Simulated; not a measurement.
**C2H5BO2: single points with varied inputs**

Aim: run C2H5BO2 under a spread of inputs, and see what each costs and gives.

Method: the settings change from run to run; program: unnamed code, Gaussian basis.

## Step 1: The molecule

The structure was relaxed beforehand with PBE0-D4/def2-TZVP.

SMILES `CC1OB1O`, 10 atoms, charge 0, spin multiplicity 1.

Atoms are counted from 1 here; the program's logs count them from 0.

Bond lengths: C1–C2 1.497 Å, C1–H6 1.091 Å, C1–H7 1.094 Å, C1–H8 1.094 Å, C2–O3 1.521 Å, C2–B4 1.510 Å, C2–H9 1.089 Å, O3–B4 1.335 Å, B4–O5 1.343 Å, O5–H10 0.959 Å. Angles: C2–C1–H6 111.8°, C2–C1–H7 111.3°, C2–C1–H8 109.5°, H6–C1–H7 108.4°, H6–C1–H8 108.0°, H7–C1–H8 107.7°, C1–C2–O3 114.5°, C1–C2–B4 125.5°, C1–C2–H9 114.2°, O3–C2–B4 52.2°, O3–C2–H9 110.1°, B4–C2–H9 119.9°, C2–O3–B4 63.5°, C2–B4–O3 64.3°, C2–B4–O5 159.4°, O3–B4–O5 136.2°, B4–O5–H10 113.5°.

## Step 2: PBE0/6-31G*

Options: relativity set to scalar.

in.yaml

```yaml
crystal:
  periodic: [false, false, false]
  atoms:
    - {symbol: C, position_ang: [-1.037336, -0.883873, 0.320365]}
    - {symbol: C, position_ang: [0.281428, -0.199573, 0.502699]}
    - {symbol: O, position_ang: [1.338152, -0.584686, -0.521332]}
    - {symbol: B, position_ang: [0.953217, 0.693095, -0.513734]}
    - {symbol: O, position_ang: [1.247116, 1.798678, -1.216612]}
    - {symbol: H, position_ang: [-1.399145, -0.799008, -0.705897]}
    - {symbol: H, position_ang: [-0.972727, -1.945244, 0.576541]}
    - {symbol: H, position_ang: [-1.780535, -0.426430, 0.979844]}
    - {symbol: H, position_ang: [0.690415, -0.278841, 1.509347]}
    - {symbol: H, position_ang: [0.762716, 2.574680, -0.928221]}
basis:
  gaussian: {orbitals: "6-31G*"}
hamiltonian: {xc: {name: PBE0}, pseudopotentials: {relativity: scalar}}
output: {forces: true}
```

Launch:

```console
> dft run in.yaml --threads 2 --pin off --events-out ev --progress --plain --max-ram 4352MiB
```

The log of the run (excerpt; [...] marks lines left out):

```text
Functional definition: PBE0
  name "PBE0"
  cite "Adamo & Barone, J. Chem. Phys. 110, 6158 (1999) doi:10.1063/1.478522"
  cite "Perdew, Burke & Ernzerhof, Phys. Rev. Lett. 77, 3865 (1996) doi:10.1103/PhysRevLett.77.3865"
  parent pbe
[...]
838 factors; integrals over basis functions are off by at most 8.9e-4 eV
[...]
mean field -6922.59537357 eV, -254.4006876749 hartree, gradient 4.7e-5 eV, S^2 0.000000; 0 other end points of the search recorded, 0 dependent functions left out
[...]
reference -6922.59538899 eV, -254.4006882417 hartree; 19, 19 occupied and 66, 66 virtual orbitals, 838 factors
Total energy: -6922.59538899 eV, -254.4006882417 hartree
Relativity: scalar
Atom 0 at    -1.037336    -0.883873     0.320365 Å, force    -0.031370    -0.032064     0.023108 eV/Å
Atom 1 at     0.281428    -0.199573     0.502699 Å, force     0.047210     0.068786     0.032394 eV/Å
Atom 2 at     1.338152    -0.584686    -0.521332 Å, force     0.055151    -0.166049    -0.015207 eV/Å
Atom 3 at     0.953217     0.693095    -0.513734 Å, force    -0.038535     0.144986    -0.012627 eV/Å
Atom 4 at     1.247116     1.798678    -1.216612 Å, force     0.217253    -0.040146    -0.225388 eV/Å
Atom 5 at    -1.399145    -0.799008    -0.705897 Å, force    -0.033474    -0.004161    -0.087730 eV/Å
Atom 6 at    -0.972727    -1.945244     0.576541 Å, force    -0.011921    -0.099493     0.008822 eV/Å
Atom 7 at    -1.780535    -0.426430     0.979844 Å, force    -0.081018     0.030202     0.053200 eV/Å
Atom 8 at     0.690415    -0.278841     1.509347 Å, force     0.025544    -0.030234     0.097270 eV/Å
Atom 9 at     0.762716     2.574680    -0.928221 Å, force    -0.148840     0.128172     0.126159 eV/Å
Dipole moment:    -0.418977     0.417725     0.285255 e Å
```

Wall time 1.8 s (2 threads of Arm Neoverse V1, shared host).

Largest force 0.316 eV/Å, dipole 3.15 D.

## Step 3: B2PLYP/6-31G*

Edit in.yaml of step 2 so:

```diff
@@ -15,3 +15,3 @@
   gaussian: {orbitals: "6-31G*"}
-hamiltonian: {xc: {name: PBE0}, pseudopotentials: {relativity: scalar}}
+hamiltonian: {xc: {name: B2PLYP}}
 output: {forces: true}
```

Same command.

The log of the run (excerpt; [...] marks lines left out):

```text
Functional definition: B2PLYP
  name "B2PLYP"
  cite "Grimme, J. Chem. Phys. 124, 034108 (2006) doi:10.1063/1.2148954"
  cite "Becke, Phys. Rev. A 38, 3098 (1988) doi:10.1103/PhysRevA.38.3098"
  cite "Lee, Yang & Parr, Phys. Rev. B 37, 785 (1988) doi:10.1103/PhysRevB.37.785"
[...]
838 factors; integrals over basis functions are off by at most 8.9e-4 eV
[...]
mean field -6913.57257295 eV, -254.0691058681 hartree, gradient 7.4e-6 eV, S^2 0.000000; 0 other end points of the search recorded, 0 dependent functions left out
5 core orbitals not correlated: weight in the atoms' cores, before any rotation towards them, 1.000 or more for the frozen orbitals, at most 0.000 for the correlated occupied ones
reference -6913.57268476 eV, -254.0691099771 hartree; 14, 14 occupied and 66, 66 virtual orbitals, 838 factors
second order -23.10390450 eV of doubles, -0.00000000 eV of singles
[...]
Atom 0 at    -1.037336    -0.883873     0.320365 Å, force    -0.213747    -0.142593     0.018529 eV/Å
Atom 1 at     0.281428    -0.199573     0.502699 Å, force    -0.125662     0.251048     0.418098 eV/Å
Atom 2 at     1.338152    -0.584686    -0.521332 Å, force     0.413693    -0.481181    -0.313609 eV/Å
Atom 3 at     0.953217     0.693095    -0.513734 Å, force    -0.092367     0.149746     0.051605 eV/Å
Atom 4 at     1.247116     1.798678    -1.216612 Å, force     0.304200     0.037361    -0.350556 eV/Å
Atom 5 at    -1.399145    -0.799008    -0.705897 Å, force    -0.005667    -0.005348    -0.041940 eV/Å
Atom 6 at    -0.972727    -1.945244     0.576541 Å, force    -0.012302    -0.045843    -0.009111 eV/Å
Atom 7 at    -1.780535    -0.426430     0.979844 Å, force    -0.050119     0.011442     0.027633 eV/Å
Atom 8 at     0.690415    -0.278841     1.509347 Å, force    -0.009252    -0.035074     0.048579 eV/Å
Atom 9 at     0.762716     2.574680    -0.928221 Å, force    -0.208777     0.260442     0.150771 eV/Å
Dipole moment:    -0.420774     0.422821     0.289203 e Å
```

It took 4.5 s on 2 threads of Arm Neoverse V1, shared host.

Largest force 0.708 eV/Å, dipole 3.18 D.

## Step 4: wPBEh/def2-SVP

Options: charge +1, multiplicity 2, restricted open-shell orbitals, high accuracy.

Edit in.yaml of step 3 so:

```diff
@@ -14,4 +14,7 @@
 basis:
-  gaussian: {orbitals: "6-31G*"}
-hamiltonian: {xc: {name: B2PLYP}}
+  gaussian: {orbitals: def2-SVP}
+total_charge: 1
+magnetization: {spin_polarized: false, initial_magnetization: 1}
+hamiltonian: {xc: {name: wPBEh}}
+accuracy: high
 output: {forces: true}
```

Launched as before.

The log of the run (excerpt; [...] marks lines left out):

```text
Functional definition: wPBEh
  name "wPBEh"
  cite "Heyd, Scuseria & Ernzerhof, J. Chem. Phys. 118, 8207 (2003) doi:10.1063/1.1564060"
  cite "Krukau, Vydrov, Izmaylov & Scuseria, J. Chem. Phys. 125, 224106 (2006) doi:10.1063/1.2404663"
  cite "Heyd & Scuseria, J. Chem. Phys. 120, 7274 (2004) doi:10.1063/1.1668634"
  cite "Ernzerhof & Perdew, J. Chem. Phys. 109, 3313 (1998) doi:10.1063/1.476928"
  cite "Perdew, Burke & Ernzerhof, Phys. Rev. Lett. 77, 3865 (1996) doi:10.1103/PhysRevLett.77.3865"
  parent pbe
[...]
2278 factors; integrals over basis functions are off by at most 3.4e-9 eV
97 factors; integrals over basis functions are off by at most 1.4e-9 eV
[...]
mean field -6904.74871485 eV, -253.7448350640 hartree, gradient 3.5e-8 eV, S^2 0.750000; 3 other end points of the search recorded, 0 dependent functions left out
[...]
Atom 0 at    -1.037336    -0.883873     0.320365 Å, force     0.497822     2.033189    -0.324377 eV/Å
Atom 1 at     0.281428    -0.199573     0.502699 Å, force    -1.678680    -5.518820     1.485774 eV/Å
Atom 2 at     1.338152    -0.584686    -0.521332 Å, force    -1.811850     1.427467     1.367335 eV/Å
Atom 3 at     0.953217     0.693095    -0.513734 Å, force     3.844717     3.015077    -4.985692 eV/Å
Atom 4 at     1.247116     1.798678    -1.216612 Å, force    -1.045742    -1.959129     1.901743 eV/Å
Atom 5 at    -1.399145    -0.799008    -0.705897 Å, force    -0.071918    -0.211024    -0.390213 eV/Å
Atom 6 at    -0.972727    -1.945244     0.576541 Å, force     0.299986    -0.582767     0.220256 eV/Å
Atom 7 at    -1.780535    -0.426430     0.979844 Å, force    -0.178212    -0.016769     0.361087 eV/Å
Atom 8 at     0.690415    -0.278841     1.509347 Å, force     0.269449     0.880387     0.559044 eV/Å
Atom 9 at     0.762716     2.574680    -0.928221 Å, force    -0.125571     0.932388    -0.194956 eV/Å
Dipole moment:    -0.533391     0.281545     0.512360 e Å
```

Wall time 14 s (2 threads of Arm Neoverse V1, shared host); peak memory 0.46 GiB.

Largest force 6.981 eV/Å.

## Step 5: B97/cc-pVTZ

Options: finite nuclei, a point charge of -1.00 e beside it.

Edit in.yaml of step 4 so:

```diff
@@ -14,7 +14,3 @@
 basis:
-  gaussian: {orbitals: def2-SVP}
-total_charge: 1
-magnetization: {spin_polarized: false, initial_magnetization: 1}
-hamiltonian: {xc: {name: wPBEh}}
-accuracy: high
-output: {forces: true}
+  gaussian: {orbitals: cc-pVTZ, nuclear_model: gaussian, point_charges: [{charge: -1.00, position_ang: [3.987, -0.256, 0.397]}]}
+hamiltonian: {xc: {name: B97}}
```

The command is unchanged.

The log of the run (excerpt; [...] marks lines left out):

```text
Functional definition: B97
  name "B97"
  cite "Becke, J. Chem. Phys. 107, 8554 (1997) doi:10.1063/1.475007"
[...]
      + integral(e_c_pw_opposite_spin*poly(b97_u_opposite, cos0, cos1, cos2))
1174 factors; their error is unknown
[...]
mean field -6927.28361728 eV, -254.5729774537 hartree, gradient 6.5e-5 eV, S^2 0.000000; 0 other end points of the search recorded, 0 dependent functions left out
reference -6927.28364264 eV, -254.5729783857 hartree; 19, 19 occupied and 201, 201 virtual orbitals, 1174 factors
Total energy: -6927.28364264 eV, -254.5729783857 hartree
```

Run time: 7 s. Hardware: 2 threads of Arm Neoverse V1, shared host; peak memory 0.39 GiB.

## Step 6: wB97M-V/def2-SVPD

Options: high accuracy.

Edit in.yaml of step 5 so:

```diff
@@ -14,3 +14,5 @@
 basis:
-  gaussian: {orbitals: cc-pVTZ, nuclear_model: gaussian, point_charges: [{charge: -1.00, position_ang: [3.987, -0.256, 0.397]}]}
-hamiltonian: {xc: {name: B97}}
+  gaussian: {orbitals: def2-SVPD}
+hamiltonian: {xc: {name: wB97M-V}}
+accuracy: high
+output: {forces: true}
```

The command is unchanged.

The log of the run (excerpt; [...] marks lines left out):

```text
Functional definition: wB97M-V
  name "wB97M-V"
  cite "Mardirossian & Head-Gordon, J. Chem. Phys. 144, 214110 (2016) doi:10.1063/1.4952647"
  cite "Becke, J. Chem. Phys. 107, 8554 (1997) doi:10.1063/1.475007"
  cite "Vydrov & Van Voorhis, J. Chem. Phys. 133, 244103 (2010) doi:10.1063/1.3521275"
  # Of w^i u^j: cxij and so on, Table III.
[...]
  gx(w, u) = 1 - cx + cx01*u + cx10*w
  gss(w, u) = css00 + css04*u^4 + css10*w + css20*w^2 + css43*w^4*u^3
  gos(w, u) = cos00 + cos10*w + (cos20 + cos21*u)*w^2 + (cos60 + cos61*u)*w^6
[...]
      + integral(e_c_pw_mod_opposite_spin*gos(b97_w_opposite, b97_u_opposite)) + vv10(b, c)
2926 factors; integrals over basis functions are off by at most 3.2e-9 eV
531 factors; integrals over basis functions are off by at most 1.6e-9 eV
[...]
Atom 0 at    -1.037336    -0.883873     0.320365 Å, force    -0.057730    -0.036276    -0.011137 eV/Å
Atom 1 at     0.281428    -0.199573     0.502699 Å, force    -0.004962    -0.069663     0.035445 eV/Å
Atom 2 at     1.338152    -0.584686    -0.521332 Å, force     0.004540    -0.102141     0.025365 eV/Å
Atom 3 at     0.953217     0.693095    -0.513734 Å, force     0.120400     0.060313    -0.143976 eV/Å
Atom 4 at     1.247116     1.798678    -1.216612 Å, force     0.047923     0.085446    -0.074064 eV/Å
Atom 5 at    -1.399145    -0.799008    -0.705897 Å, force    -0.053851     0.020862    -0.182700 eV/Å
Atom 6 at    -0.972727    -1.945244     0.576541 Å, force     0.020998    -0.177051     0.054736 eV/Å
Atom 7 at    -1.780535    -0.426430     0.979844 Å, force    -0.124642     0.078779     0.115836 eV/Å
Atom 8 at     0.690415    -0.278841     1.509347 Å, force     0.084391    -0.008798     0.185331 eV/Å
Atom 9 at     0.762716     2.574680    -0.928221 Å, force    -0.037067     0.148528    -0.004836 eV/Å
Dipole moment:    -0.435941     0.393539     0.304087 e Å
```

Run time: 70 s. Hardware: 2 threads of Arm Neoverse V1, shared host; peak memory 1 GiB.

Largest force 0.204 eV/Å, dipole 3.18 D.

## Step 7: SVWN5/cc-pVTZ

Set apart from the defaults: charge -1, multiplicity 2, restricted open-shell orbitals, density fitting with def2-universal-jkfit.

Edit in.yaml of step 6 so:

```diff
@@ -14,5 +14,6 @@
 basis:
-  gaussian: {orbitals: def2-SVPD}
-hamiltonian: {xc: {name: wB97M-V}}
-accuracy: high
+  gaussian: {orbitals: cc-pVTZ, fitting: {mean_field: def2-universal-jkfit}}
+total_charge: -1
+magnetization: {spin_polarized: false, initial_magnetization: 1}
+hamiltonian: {xc: {name: SVWN5}}
 output: {forces: true}
```

Same command.

The log of the run (excerpt; [...] marks lines left out):

```text
Functional definition: SVWN5
  name "SVWN5"
  cite "Dirac, Proc. Camb. Phil. Soc. 26, 376 (1930) doi:10.1017/S0305004100016108"
  cite "Slater, Phys. Rev. 81, 385 (1951) doi:10.1103/PhysRev.81.385"
  cite "Vosko, Wilk & Nusair, Can. J. Phys. 58, 1200 (1980) doi:10.1139/p80-159"
[...]
469 factors; integrals over basis functions are off by at most 9.4e-1 eV
[...]
mean field -6871.51297111 eV, -252.5234440097 hartree, gradient 2.0e-5 eV, S^2 0.750000; 8 other end points of the search recorded, 0 dependent functions left out
[...]
reference -6871.51301327 eV, -252.5234455588 hartree; 20, 19 occupied and 200, 201 virtual orbitals, 469 factors
Total energy: -6871.51301327 eV, -252.5234455588 hartree
Atom 0 at    -1.037336    -0.883873     0.320365 Å, force     0.815182     0.224106    -0.074498 eV/Å
Atom 1 at     0.281428    -0.199573     0.502699 Å, force    -0.302417    -0.308351    -0.372936 eV/Å
Atom 2 at     1.338152    -0.584686    -0.521332 Å, force     0.536443    -0.903668     0.159194 eV/Å
Atom 3 at     0.953217     0.693095    -0.513734 Å, force    -0.987347     0.973639    -0.453959 eV/Å
Atom 4 at     1.247116     1.798678    -1.216612 Å, force     1.700350    -1.849998    -0.726921 eV/Å
Atom 5 at    -1.399145    -0.799008    -0.705897 Å, force    -0.135201     0.205762    -0.412683 eV/Å
Atom 6 at    -0.972727    -1.945244     0.576541 Å, force     0.029026    -0.512542     0.215330 eV/Å
Atom 7 at    -1.780535    -0.426430     0.979844 Å, force    -0.465390     0.327350     0.407526 eV/Å
Atom 8 at     0.690415    -0.278841     1.509347 Å, force     0.158164    -0.096003     0.466258 eV/Å
Atom 9 at     0.762716     2.574680    -0.928221 Å, force    -1.348809     1.939706     0.792691 eV/Å
Dipole moment:     0.070082    -0.283881     0.110865 e Å
```

Run time: 8 s. Hardware: 2 threads of Arm Neoverse V1, shared host; peak memory 0.38 GiB.

Largest force 2.616 eV/Å.

## Step 8: PBE0/STO-3G

This run has charge -1, multiplicity 2, D3(BJ) with three-body dispersion.

Edit in.yaml of step 7 so:

```diff
@@ -14,6 +14,6 @@
 basis:
-  gaussian: {orbitals: cc-pVTZ, fitting: {mean_field: def2-universal-jkfit}}
+  gaussian: {orbitals: STO-3G}
 total_charge: -1
-magnetization: {spin_polarized: false, initial_magnetization: 1}
-hamiltonian: {xc: {name: SVWN5}}
+magnetization: {spin_polarized: true, initial_magnetization: 1}
+hamiltonian: {xc: {name: PBE0}, dispersion: d3bjatm}
 output: {forces: true}
```

Same command.

The log of the run (excerpt; [...] marks lines left out):

```text
Functional definition: PBE0
  name "PBE0"
  cite "Adamo & Barone, J. Chem. Phys. 110, 6158 (1999) doi:10.1063/1.478522"
  cite "Perdew, Burke & Ernzerhof, Phys. Rev. Lett. 77, 3865 (1996) doi:10.1103/PhysRevLett.77.3865"
  parent pbe
[...]
422 factors; integrals over basis functions are off by at most 7.5e-5 eV
[...]
mean field -6821.09414175 eV, -250.6705862058 hartree, gradient 6.1e-5 eV, S^2 0.753059; 0 other end points of the search recorded, 0 dependent functions left out
[...]
reference -6821.09415767 eV, -250.6705867906 hartree; 20, 19 occupied and 10, 11 virtual orbitals, 422 factors
Total energy: -6821.22614410 eV, -250.6754372024 hartree
Atom 0 at    -1.037336    -0.883873     0.320365 Å, force    -0.797863    -0.771499     0.507138 eV/Å
Atom 1 at     0.281428    -0.199573     0.502699 Å, force     2.418162     1.854463    -1.865945 eV/Å
Atom 2 at     1.338152    -0.584686    -0.521332 Å, force     1.499441    -6.936077     0.345788 eV/Å
Atom 3 at     0.953217     0.693095    -0.513734 Å, force    -3.179017     2.598951     3.145247 eV/Å
Atom 4 at     1.247116     1.798678    -1.216612 Å, force     3.019646     2.443941    -4.518011 eV/Å
Atom 5 at    -1.399145    -0.799008    -0.705897 Å, force    -0.033240     0.007537    -0.235660 eV/Å
Atom 6 at    -0.972727    -1.945244     0.576541 Å, force    -0.451088    -0.612345     0.069424 eV/Å
Atom 7 at    -1.780535    -0.426430     0.979844 Å, force    -0.447866    -0.041585     0.139303 eV/Å
Atom 8 at     0.690415    -0.278841     1.509347 Å, force    -0.326812    -0.601575     1.123643 eV/Å
Atom 9 at     0.762716     2.574680    -0.928221 Å, force    -1.701363     2.058188     1.289075 eV/Å
Dipole moment:    -0.480833     0.051187     0.166561 e Å
```

Wall time 1.3 s (2 threads of Arm Neoverse V1, shared host).

Largest force 7.105 eV/Å, ⟨S²⟩ 0.753.

## Step 9: B3LYP/pcseg-2

Set apart from the defaults: coordinates scaled by 0.92.

in.yaml

```yaml
crystal:
  periodic: [false, false, false]
  atoms:
    - {symbol: C, position_ang: [-0.954350, -0.813163, 0.294735]}
    - {symbol: C, position_ang: [0.258913, -0.183607, 0.462483]}
    - {symbol: O, position_ang: [1.231100, -0.537911, -0.479626]}
    - {symbol: B, position_ang: [0.876960, 0.637648, -0.472635]}
    - {symbol: O, position_ang: [1.147347, 1.654783, -1.119283]}
    - {symbol: H, position_ang: [-1.287213, -0.735088, -0.649425]}
    - {symbol: H, position_ang: [-0.894909, -1.789624, 0.530418]}
    - {symbol: H, position_ang: [-1.638092, -0.392315, 0.901457]}
    - {symbol: H, position_ang: [0.635182, -0.256534, 1.388599]}
    - {symbol: H, position_ang: [0.701699, 2.368706, -0.853964]}
basis:
  gaussian: {orbitals: pcseg-2}
hamiltonian: {xc: {name: B3LYP}}
```

The command is unchanged.

The log of the run (excerpt; [...] marks lines left out):

```text
Functional definition: B3LYP
  name "B3LYP"
  cite "Stephens, Devlin, Chabalowski & Frisch, J. Phys. Chem. 98, 11623 (1994) doi:10.1021/j100096a001"
  cite "Becke, Phys. Rev. A 38, 3098 (1988) doi:10.1103/PhysRevA.38.3098"
  cite "Lee, Yang & Parr, Phys. Rev. B 37, 785 (1988) doi:10.1103/PhysRevB.37.785"
  cite "Vosko, Wilk & Nusair, Can. J. Phys. 58, 1200 (1980) doi:10.1139/p80-159"
[...]
1066 factors; their error is unknown
[...]
mean field -6927.99986741 eV, -254.5992991602 hartree, gradient 3.1e-5 eV, S^2 0.000000; 0 other end points of the search recorded, 0 dependent functions left out
reference -6928.00013284 eV, -254.5993089147 hartree; 19, 19 occupied and 201, 201 virtual orbitals, 1066 factors
Total energy: -6928.00013284 eV, -254.5993089147 hartree
```

Wall time 3.7 s (2 threads of Arm Neoverse V1, shared host); peak memory 0.34 GiB.

## Step 10: The runs in one table

```csv
level,charge,multiplicity,geometry,functions,energy (eV),time
PBE0/6-31G*,0,1,relaxed,85,-6922.595,1.8 s
B2PLYP/6-31G*,0,1,relaxed,85,-6919.811,4.5 s
wPBEh/def2-SVP,1,2,relaxed,95,-6904.749,14 s
B97/cc-pVTZ,0,1,"relaxed, point charge",220,-6927.284,7 s
wB97M-V/def2-SVPD,0,1,relaxed,146,-6919.864,70 s
SVWN5/cc-pVTZ,-1,2,relaxed,220,-6871.513,8 s
PBE0/STO-3G,-1,2,relaxed,30,-6821.226,1.3 s
B3LYP/pcseg-2,0,1,scaled,220,-6928.000,3.7 s
```

## Step 11: What came out

| quantity | value |
| --- | --- |
| runs | 8 |
| quickest | PBE0/STO-3G, 1.3 s |
| slowest | wB97M-V/def2-SVPD, 70 s |
| spread of total energies, same state and geometry | 2.8 eV |
| dipole, same state and geometry | 3.15 to 3.18 D |

wB97M-V/def2-SVPD took 53 times as long as PBE0/STO-3G. Total energies of the same state differ by 3 eV between levels (basis, cores and relativity included), so only differences within one level mean anything. Relativity, where set, shifts totals too. At the PBE0-D4/def2-TZVP geometry and in the same state, other levels leave forces up to 0.71 eV/Å (B2PLYP/6-31G*). The dipole changes by 1 % between the lowest and highest value.
